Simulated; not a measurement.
# GeH₄O (singlet): one geometry, many settings at distance Ge1–O2 = 1.783 Å

What do other methods and options give for GeH₄O (singlet) at this geometry, and how long do they take?

Computed with an electronic-structure code, Gaussian basis. Level: the settings change from run to run.

22 further runs of the same task are left out: 1 for a known fault of the program, 2 for a mislabelled method, 13 that didn't finish, 6 set aside as unsound or not needed.

## 1. The system

The geometry derives from a PBE0/def2-TZVP stationary point (not a proven minimum). One bond is set to the value named and the two fragments are kept rigid. No spin-orbit coupling is included. The filled d shell of Ge may be among the frozen orbitals whatever the setting's name suggests; the logs give the count.

6 atoms, charge 0, spin multiplicity 1.

Atoms are counted from 1 here; the program's logs count them from 0.

Bond lengths: Ge1–O2 1.783 Å, Ge1–H3 1.541 Å, Ge1–H4 1.531 Å, Ge1–H5 1.541 Å, O2–H6 0.959 Å. Angles: O2–Ge1–H3 109.9°, O2–Ge1–H4 104.3°, O2–Ge1–H5 109.9°, H3–Ge1–H4 111.4°, H3–Ge1–H5 109.7°, H4–Ge1–H5 111.4°, Ge1–O2–H6 112.7°.

## 2. BCCD on RHF/cc-pVDZ

The input, in.yaml:

```yaml
crystal:
  periodic: [false, false, false]
  atoms:
    - {symbol: Ge, position_ang: [0.000000, -0.011677, 0.315636]}
    - {symbol: O, position_ang: [0.000000, 0.105329, -1.463675]}
    - {symbol: H, position_ang: [1.259685, -0.760144, 0.793059]}
    - {symbol: H, position_ang: [0.000000, 1.443682, 0.790510]}
    - {symbol: H, position_ang: [-1.259685, -0.760144, 0.793059]}
    - {symbol: H, position_ang: [0.000000, -0.753786, -1.890382]}
basis:
  gaussian: {orbitals: cc-pVDZ}
magnetization: {spin_polarized: false}
correlation: {method: bccd, electrons: valence}
output: {forces: true}
```

Run with:

```console
$ dft run in.yaml --threads 1 --pin off --events-out ev --progress --plain --max-ram 2393MiB
```

The program printed:

```text
Functional definition: HF
  name "HF"
  cite "Fock, Z. Phys. 61, 126 (1930) doi:10.1007/BF01340294"
  parent pbe
  exchange = exact_x
  correlation = 0
626 factors; integrals over basis functions are off by at most 1.4e-3 eV
mean field evaluation 1: about -58571.2507 eV, gradient 3.3e1 eV
mean field evaluation 2: about -58571.2544 eV, gradient 3.3e1 eV
mean field evaluation 4: about -58573.4168 eV, gradient 1.9e0 eV
mean field evaluation 8: about -58573.4315 eV, gradient 2.9e-4 eV
mean field evaluation 16: about -58573.4311 eV, gradient 2.9e-1 eV
mean field -58573.43147780 eV, -2152.5339043111 hartree, gradient 2.1e-6 eV, S^2 0.000000; 0 other end points of the search recorded, 0 dependent functions left out
10 core orbitals not correlated: weight in the atoms' cores, before any rotation towards them, 1.000 or more for the frozen orbitals, at most 0.000 for the correlated occupied ones
reference -58573.43147780 eV, -2152.5339043111 hartree; 12, 12 occupied and 39, 39 virtual orbitals, 626 factors
second order -8.58570283 eV of doubles, -0.00000000 eV of singles
cycle   1  -8.97860829 eV  change   -3.9e-1 eV  update   7.4e-2
cycle   2  -9.23778753 eV  change   -2.6e-1 eV  update   2.3e-2
cycle   3  -9.30273286 eV  change   -6.5e-2 eV  update   1.3e-2
cycle   4  -9.29807639 eV  change    4.7e-3 eV  update   2.7e-3
cycle   5  -9.29671526 eV  change    1.4e-3 eV  update   1.0e-3
cycle   6  -9.29668195 eV  change    3.3e-5 eV  update   2.9e-4
cycle   7  -9.29653578 eV  change    1.5e-4 eV  update   9.0e-5
cycle   8  -9.29650219 eV  change    3.4e-5 eV  update   3.1e-5
cycle   9  -9.29651567 eV  change   -1.3e-5 eV  update   9.5e-6
the calculation of the forces begins
Total energy: -58582.72799347 eV, -2152.8755449606 hartree
Atom 0 at     0.000000    -0.011677     0.315636 Å, force    -0.000000    -0.096837     0.325755 eV/Å
Atom 1 at     0.000000     0.105329    -1.463675 Å, force    -0.000000     0.355227    -0.370250 eV/Å
Atom 2 at     1.259685    -0.760144     0.793059 Å, force    -0.021949     0.014838     0.057921 eV/Å
Atom 3 at     0.000000     1.443682     0.790510 Å, force    -0.000000    -0.013114     0.027082 eV/Å
Atom 4 at    -1.259685    -0.760144     0.793059 Å, force     0.021949     0.014838     0.057921 eV/Å
Atom 5 at     0.000000    -0.753786    -1.890382 Å, force     0.000000    -0.274953    -0.098429 eV/Å
Dipole moment:    -0.000000    -0.283198     0.123151 e Å
```

It took 4.6 s on 1 thread of Arm Neoverse V1, shared host.

From the report: correlation -9.2965 eV; largest double amplitude 0.04.

## 3. CISD/cc-pVDZ

Edit in.yaml of step 2 so:

```diff
@@ -10,5 +10,4 @@
 basis:
-  gaussian: {orbitals: cc-pVDZ}
-magnetization: {spin_polarized: false}
-correlation: {method: bccd, electrons: valence}
-output: {forces: true}
+  gaussian: {orbitals: cc-pVDZ, fitting: {mean_field: def2-universal-jkfit}}
+correlation: {active_space: {ras: {orbitals: [12, 0, 39], electrons: 24, max_holes: 2, max_particles: 2}, fixed_orbitals: true}}
+accuracy: high
```

Launched as before.

The program printed:

```text
Functional definition: HF
  name "HF"
  cite "Fock, Z. Phys. 61, 126 (1930) doi:10.1007/BF01340294"
  parent pbe
  exchange = exact_x
  correlation = 0
415 factors; integrals over basis functions are off by at most 3.6e-1 eV
mean field evaluation 1: about -58571.2540 eV, gradient 3.3e1 eV
mean field evaluation 2: about -58572.6004 eV, gradient 2.2e1 eV
mean field evaluation 4: about -58573.4302 eV, gradient 2.8e-1 eV
mean field evaluation 8: about -58573.4299 eV, gradient 6.1e-9 eV
mean field -58573.42991723 eV, -2152.5338469613 hartree, gradient 6.1e-9 eV, S^2 0.000000; 0 other end points of the search recorded, 0 dependent functions left out
reference -58573.42991723 eV, -2152.5338469613 hartree; 22, 22 occupied and 39, 39 virtual orbitals, 415 factors
state -58581.93795351 eV, -2152.8465115277 hartree
Total energy: -58581.93795351 eV, -2152.8465115277 hartree
```

Wall time 8 s (1 thread of Arm Neoverse V1, shared host).

From the report: 160,421 determinants.

## 4. CCSD(T) on RHF/def2-SVP

Edit in.yaml of step 3 so:

```diff
@@ -10,4 +10,7 @@
 basis:
-  gaussian: {orbitals: cc-pVDZ, fitting: {mean_field: def2-universal-jkfit}}
-correlation: {active_space: {ras: {orbitals: [12, 0, 39], electrons: 24, max_holes: 2, max_particles: 2}, fixed_orbitals: true}}
+  gaussian: {orbitals: def2-SVP}
+magnetization: {spin_polarized: false}
+correlation: {method: ccsd_t, electrons: outside_noble_gas}
 accuracy: high
+scf: {lower_state_search: light}
+output: {forces: true}
```

The command is unchanged.

The program printed:

```text
Functional definition: HF
  name "HF"
  cite "Fock, Z. Phys. 61, 126 (1930) doi:10.1007/BF01340294"
  parent pbe
  exchange = exact_x
  correlation = 0
1379 factors; integrals over basis functions are off by at most 4.5e-9 eV
mean field evaluation 1: about -58563.1744 eV, gradient 3.3e1 eV
mean field evaluation 2: about -58563.2046 eV, gradient 3.3e1 eV
mean field evaluation 4: about -58565.4148 eV, gradient 2.0e0 eV
mean field evaluation 8: about -58565.4326 eV, gradient 1.0e-1 eV
mean field evaluation 16: about -58564.5378 eV, gradient 2.2e1 eV
mean field -58565.43262431 eV, -2152.2399518675 hartree, gradient 3.1e-8 eV, S^2 0.000000; 0 other end points of the search recorded, 0 dependent functions left out
15 core orbitals not correlated: weight in the atoms' cores, before any rotation towards them, 0.992 or more for the frozen orbitals, at most 0.006 for the correlated occupied ones
reference -58565.43262431 eV, -2152.2399518675 hartree; 7, 7 occupied and 44, 44 virtual orbitals, 1379 factors
second order -8.04774736 eV of doubles, -0.00000000 eV of singles
cycle   1  -8.45394545 eV  change   -4.1e-1 eV  update   7.1e-2
cycle   2  -8.70879939 eV  change   -2.5e-1 eV  update   2.2e-2
cycle   3  -8.77248880 eV  change   -6.4e-2 eV  update   1.1e-2
cycle   4  -8.76874900 eV  change    3.7e-3 eV  update   2.3e-3
cycle   5  -8.76868611 eV  change    6.3e-5 eV  update   8.4e-4
cycle   6  -8.76878778 eV  change   -1.0e-4 eV  update   2.5e-4
cycle   7  -8.76866086 eV  change    1.3e-4 eV  update   8.8e-5
cycle   8  -8.76865101 eV  change    9.9e-6 eV  update   2.8e-5
cycle   9  -8.76865912 eV  change   -8.1e-6 eV  update   9.1e-6
cycle  10  -8.76865706 eV  change    2.1e-6 eV  update   3.0e-6
cycle  11  -8.76865826 eV  change   -1.2e-6 eV  update   1.1e-6
cycle  12  -8.76865885 eV  change   -5.9e-7 eV  update   3.2e-7
cycle  13  -8.76865911 eV  change   -2.6e-7 eV  update   1.3e-7
cycle  14  -8.76865921 eV  change   -1.0e-7 eV  update   4.4e-8
cycle  15  -8.76865918 eV  change    2.6e-8 eV  update   2.2e-8
cycle  16  -8.76865886 eV  change    3.2e-7 eV  update   7.8e-8
cycle  17  -8.76865884 eV  change    2.3e-8 eV  update   2.0e-8
cycle  18  -8.76865882 eV  change    1.1e-8 eV  update   5.1e-9
cycle  19  -8.76865882 eV  change   5.4e-10 eV  update   1.6e-9
perturbative correction -0.17366614 eV, -0.0063821128 hartree
the calculation of the forces begins
Total energy: -58574.37494927 eV, -2152.5685762484 hartree
Atom 0 at     0.000000    -0.011677     0.315636 Å, force    -0.000000    -0.024554     0.007998 eV/Å
Atom 1 at     0.000000     0.105329    -1.463675 Å, force     0.000000     0.265155    -0.096361 eV/Å
Atom 2 at     1.259685    -0.760144     0.793059 Å, force     0.027999    -0.015740     0.076287 eV/Å
Atom 3 at     0.000000     1.443682     0.790510 Å, force     0.000000     0.032770     0.063789 eV/Å
Atom 4 at    -1.259685    -0.760144     0.793059 Å, force    -0.027999    -0.015740     0.076287 eV/Å
Atom 5 at     0.000000    -0.753786    -1.890382 Å, force     0.000000    -0.241891    -0.127999 eV/Å
Dipole moment:     0.000000    -0.290456     0.117931 e Å
```

Run time: 9.5 s. Hardware: 1 thread of Arm Neoverse V1, shared host.

From the report: correlation -8.9423 eV; T1 0.012; largest double amplitude 0.03.

## 5. CCSDT(Q) on UHF/STO-3G

Edit in.yaml of step 4 so:

```diff
@@ -10,7 +10,5 @@
 basis:
-  gaussian: {orbitals: def2-SVP}
-magnetization: {spin_polarized: false}
-correlation: {method: ccsd_t, electrons: outside_noble_gas}
-accuracy: high
-scf: {lower_state_search: light}
-output: {forces: true}
+  gaussian: {orbitals: STO-3G}
+magnetization: {spin_polarized: true, initial_magnetization: 0}
+correlation: {method: ccsdt_q, electrons: valence}
+scf: {omitted_lower_state_checks: [cluster_reference]}
```

Same command.

The program printed:

```text
Functional definition: HF
  name "HF"
  cite "Fock, Z. Phys. 61, 126 (1930) doi:10.1007/BF01340294"
  parent pbe
  exchange = exact_x
  correlation = 0
these checks for a lower state are left out or cut short: cluster_reference
393 factors; integrals over basis functions are off by at most 6.0e-8 eV
mean field evaluation 1: about -57902.1374 eV, gradient 1.4e1 eV
mean field evaluation 2: about -57902.1666 eV, gradient 1.4e1 eV
mean field evaluation 4: about -57903.6293 eV, gradient 7.8e-1 eV
mean field evaluation 8: about -57903.6359 eV, gradient 3.1e-6 eV
mean field -57903.63590721 eV, -2127.9193710960 hartree, gradient 2.3e-6 eV, S^2 0.000000; 0 other end points of the search recorded, 0 dependent functions left out
10 core orbitals not correlated: weight in the atoms' cores, before any rotation towards them, 1.000 or more for the frozen orbitals, at most 0.000 for the correlated occupied ones
reference -57903.63590721 eV, -2127.9193710960 hartree; 12, 12 occupied and 5, 5 virtual orbitals, 393 factors
second order -2.05874597 eV of doubles, -0.00000000 eV of singles
cycle   1  -2.53961638 eV  change   -4.8e-1 eV  update   6.6e-2
cycle   2  -2.79435994 eV  change   -2.5e-1 eV  update   2.6e-2
cycle   3  -2.86201786 eV  change   -6.8e-2 eV  update   1.3e-2
cycle   4  -2.86789208 eV  change   -5.9e-3 eV  update   3.0e-3
cycle   5  -2.86837844 eV  change   -4.9e-4 eV  update   1.4e-3
cycle   6  -2.86820441 eV  change    1.7e-4 eV  update   4.2e-4
cycle   7  -2.86812089 eV  change    8.4e-5 eV  update   1.5e-4
cycle   8  -2.86808587 eV  change    3.5e-5 eV  update   4.0e-5
cycle   9  -2.86808904 eV  change   -3.2e-6 eV  update   1.9e-5
cycle  10  -2.86809239 eV  change   -3.3e-6 eV  update   4.8e-6
cycle  11  -2.86809232 eV  change    7.1e-8 eV  update   2.2e-6
perturbative correction -0.00078420 eV, -0.0000288190 hartree
Total energy: -57906.50478374 eV, -2128.0248003636 hartree
Checks for a lower state left out: cluster_reference
```

It took 8.5 s on 1 thread of Arm Neoverse V1, shared host; peak memory 0.32 GiB.

From the report: ⟨S²⟩ of the determinant 0.000 (pure singlet: 0.00); correlation -2.8689 eV; T1 0.007; largest double amplitude 0.06.

## 6. BCCD(T) on RHF/6-31G*

Edit in.yaml of step 5 so:

```diff
@@ -10,5 +10,6 @@
 basis:
-  gaussian: {orbitals: STO-3G}
-magnetization: {spin_polarized: true, initial_magnetization: 0}
-correlation: {method: ccsdt_q, electrons: valence}
-scf: {omitted_lower_state_checks: [cluster_reference]}
+  gaussian: {orbitals: "6-31G*"}
+magnetization: {spin_polarized: false}
+correlation: {method: bccd_t, electrons: outside_noble_gas}
+accuracy: high
+output: {forces: true}
```

Same command.

The program printed:

```text
Functional definition: HF
  name "HF"
  cite "Fock, Z. Phys. 61, 126 (1930) doi:10.1007/BF01340294"
  parent pbe
  exchange = exact_x
  correlation = 0
1155 factors; integrals over basis functions are off by at most 4.8e-9 eV
mean field evaluation 1: about -58563.8125 eV, gradient 3.3e1 eV
mean field evaluation 2: about -58563.8442 eV, gradient 3.3e1 eV
mean field evaluation 4: about -58566.0190 eV, gradient 2.0e0 eV
mean field evaluation 8: about -58566.0340 eV, gradient 1.6e-1 eV
mean field evaluation 16: about -58565.1489 eV, gradient 2.2e1 eV
mean field -58566.03404838 eV, -2152.2620537942 hartree, gradient 4.1e-8 eV, S^2 0.000000; 0 other end points of the search recorded, 0 dependent functions left out
15 core orbitals not correlated: weight in the atoms' cores, before any rotation towards them, 0.992 or more for the frozen orbitals, at most 0.007 for the correlated occupied ones
reference -58566.03404838 eV, -2152.2620537942 hartree; 7, 7 occupied and 36, 36 virtual orbitals, 1155 factors
second order -7.20005235 eV of doubles, -0.00000000 eV of singles
cycle   1  -7.52382963 eV  change   -3.2e-1 eV  update   7.1e-2
cycle   2  -7.74969813 eV  change   -2.3e-1 eV  update   2.4e-2
cycle   3  -7.81703068 eV  change   -6.7e-2 eV  update   1.3e-2
cycle   4  -7.81254960 eV  change    4.5e-3 eV  update   2.5e-3
cycle   5  -7.81147179 eV  change    1.1e-3 eV  update   8.3e-4
cycle   6  -7.81147129 eV  change    5.0e-7 eV  update   2.8e-4
cycle   7  -7.81131926 eV  change    1.5e-4 eV  update   8.4e-5
cycle   8  -7.81129372 eV  change    2.6e-5 eV  update   2.8e-5
cycle   9  -7.81130782 eV  change   -1.4e-5 eV  update   9.9e-6
cycle  10  -7.81130941 eV  change   -1.6e-6 eV  update   3.1e-6
cycle  11  -7.81130969 eV  change   -2.8e-7 eV  update   1.2e-6
cycle  12  -7.81131021 eV  change   -5.2e-7 eV  update   3.6e-7
cycle  13  -7.81131037 eV  change   -1.6e-7 eV  update   1.2e-7
cycle  14  -7.81131043 eV  change   -5.3e-8 eV  update   4.5e-8
cycle  15  -7.81131045 eV  change   -2.4e-8 eV  update   2.2e-8
cycle  16  -7.81131029 eV  change    1.6e-7 eV  update   8.4e-8
cycle  17  -7.81131029 eV  change    3.0e-9 eV  update   2.1e-8
cycle  18  -7.81131029 eV  change    1.2e-9 eV  update   6.2e-9
cycle  19  -7.81131029 eV  change    2.2e-9 eV  update   2.2e-9
cycle  20  -7.81131029 eV  change   2.0e-10 eV  update  6.7e-10
perturbative correction -0.16038399 eV, -0.0058940030 hartree
the calculation of the forces begins
Total energy: -58574.00574266 eV, -2152.5550081556 hartree
Atom 0 at     0.000000    -0.011677     0.315636 Å, force    -0.000000    -0.071380     0.057558 eV/Å
Atom 1 at     0.000000     0.105329    -1.463675 Å, force    -0.000000     0.679758    -0.261403 eV/Å
Atom 2 at     1.259685    -0.760144     0.793059 Å, force     0.280619    -0.165008     0.170616 eV/Å
Atom 3 at     0.000000     1.443682     0.790510 Å, force     0.000000     0.321181     0.132924 eV/Å
Atom 4 at    -1.259685    -0.760144     0.793059 Å, force    -0.280619    -0.165008     0.170616 eV/Å
Atom 5 at     0.000000    -0.753786    -1.890382 Å, force     0.000000    -0.599543    -0.270311 eV/Å
Dipole moment:    -0.000000    -0.313443     0.155836 e Å
```

Run time: 8 s. Hardware: 1 thread of Arm Neoverse V1, shared host.

From the report: correlation -7.9717 eV; largest double amplitude 0.03.

## 7. BCCD(T)/cc-pVDZ

Edit in.yaml of step 6 so:

```diff
@@ -10,6 +10,6 @@
 basis:
-  gaussian: {orbitals: "6-31G*"}
-magnetization: {spin_polarized: false}
+  gaussian: {orbitals: cc-pVDZ}
+magnetization: {spin_polarized: true, initial_magnetization: 0}
+hamiltonian: {xc: {name: r2SCAN}}
 correlation: {method: bccd_t, electrons: outside_noble_gas}
-accuracy: high
 output: {forces: true}
```

Launched as before.

The program printed:

```text
Functional definition: r2SCAN
  name "r2SCAN"
  cite "Furness, Kaplan, Ning, Perdew & Sun, J. Phys. Chem. Lett. 11, 8208 (2020) doi:10.1021/acs.jpclett.0c02405"
  cite "Furness, Kaplan, Ning, Perdew & Sun, J. Phys. Chem. Lett. 11, 9248 (2020) doi:10.1021/acs.jpclett.0c03077"
  parent r2scan
  parameter k0 = 0.174
  parameter k1 = 0.065
  parameter a1 = 4.9479
  exchange = r2scan_x(k0 = k0, k1 = k1, a1 = a1)
  correlation = r2scan_c
626 factors; integrals over basis functions are off by at most 1.4e-3 eV
mean field evaluation 1: about -58624.0221 eV, gradient 3.5e1 eV
mean field evaluation 2: about -58624.0238 eV, gradient 3.5e1 eV
mean field evaluation 4: about -58628.1555 eV, gradient 4.8e0 eV
mean field evaluation 8: about -58628.3150 eV, gradient 3.8e-2 eV
mean field evaluation 16: about -58628.3150 eV, gradient 7.0e-6 eV
mean field -58628.31501762 eV, -2154.5508371982 hartree, gradient 7.0e-6 eV, S^2 0.000000; 0 other end points of the search recorded, 0 dependent functions left out
15 core orbitals not correlated: weight in the atoms' cores, before any rotation towards them, 0.992 or more for the frozen orbitals, at most 0.007 for the correlated occupied ones
reference -58572.80277654 eV, -2152.5107999662 hartree; 7, 7 occupied and 39, 39 virtual orbitals, 626 factors
second order -8.39233048 eV of doubles, -0.33028341 eV of singles
cycle   1  -8.85256626 eV  change   -1.4e-1 eV  update   7.9e-2
cycle   2  -9.07741236 eV  change   -2.2e-1 eV  update   3.0e-2
cycle   3  -9.16466214 eV  change   -8.7e-2 eV  update   1.0e-2
cycle   4  -9.17073752 eV  change   -6.1e-3 eV  update   2.3e-3
cycle   5  -9.17074119 eV  change   -3.7e-6 eV  update   6.4e-4
cycle   6  -9.17075570 eV  change   -1.5e-5 eV  update   1.7e-4
cycle   7  -9.17074149 eV  change    1.4e-5 eV  update   5.4e-5
cycle   8  -9.17074192 eV  change   -4.3e-7 eV  update   1.7e-5
cycle   9  -9.17074214 eV  change   -2.2e-7 eV  update   5.0e-6
cycle  10  -9.17073994 eV  change    2.2e-6 eV  update   1.7e-6
perturbative correction -0.18941464 eV, -0.0069608598 hartree
the calculation of the forces begins
Total energy: -58582.16293112 eV, -2152.8547793024 hartree
Atom 0 at     0.000000    -0.011677     0.315636 Å, force     0.000000    -0.120549     0.308458 eV/Å
Atom 1 at     0.000000     0.105329    -1.463675 Å, force     0.000000     0.480789    -0.484154 eV/Å
Atom 2 at     1.259685    -0.760144     0.793059 Å, force     0.093916    -0.053927     0.119314 eV/Å
Atom 3 at     0.000000     1.443682     0.790510 Å, force    -0.000000     0.120878     0.073910 eV/Å
Atom 4 at    -1.259685    -0.760144     0.793059 Å, force    -0.093916    -0.053927     0.119314 eV/Å
Atom 5 at     0.000000    -0.753786    -1.890382 Å, force     0.000000    -0.373264    -0.136842 eV/Å
Dipole moment:    -0.000000    -0.279230     0.111434 e Å
```

It took 18 s on 1 thread of Arm Neoverse V1, shared host.

From the report: ⟨S²⟩ of the determinant 0.000 (pure singlet: 0.00); correlation -9.3602 eV; largest double amplitude 0.04.

## 8. The runs in one table

Where basis and cores are those of an earlier RCCSDT(Q)/cc-pVDZ run (-58582.4206 eV), and the state is the same kind, the miss against it is given.

```tsv
level	correlated	functions	energy (eV)	from RCCSDT(Q) (meV)	time
BCCD on RHF/cc-pVDZ	valence	61	-58582.7280		4.6 s
CISD/cc-pVDZ	valence	61	-58581.9380		8 s
CCSD(T) on RHF/def2-SVP	outside noble gas	66	-58574.3749		9.5 s
CCSDT(Q) on UHF/STO-3G	valence	27	-57906.5048		8.5 s
BCCD(T) on RHF/6-31G*	outside noble gas	58	-58574.0057		8 s
BCCD(T)/cc-pVDZ (on r2SCAN orbitals)	outside noble gas	61	-58582.1629	257.7	18 s
```

## 9. What came out

| quantity | value |
| --- | --- |
| runs | 6 |
| quickest | BCCD on RHF/cc-pVDZ, 4.6 s |
| slowest | BCCD(T)/cc-pVDZ (on r2SCAN orbitals), 18 s |

In words: Total energies in different bases, with other cores or another treatment of relativity can't be set against each other. BCCD(T)/cc-pVDZ (on r2SCAN orbitals) took 4 times as long as BCCD on RHF/cc-pVDZ; the jobs differ in more than the method. Cores frozen from Kohn-Sham orbitals shift the total energy.
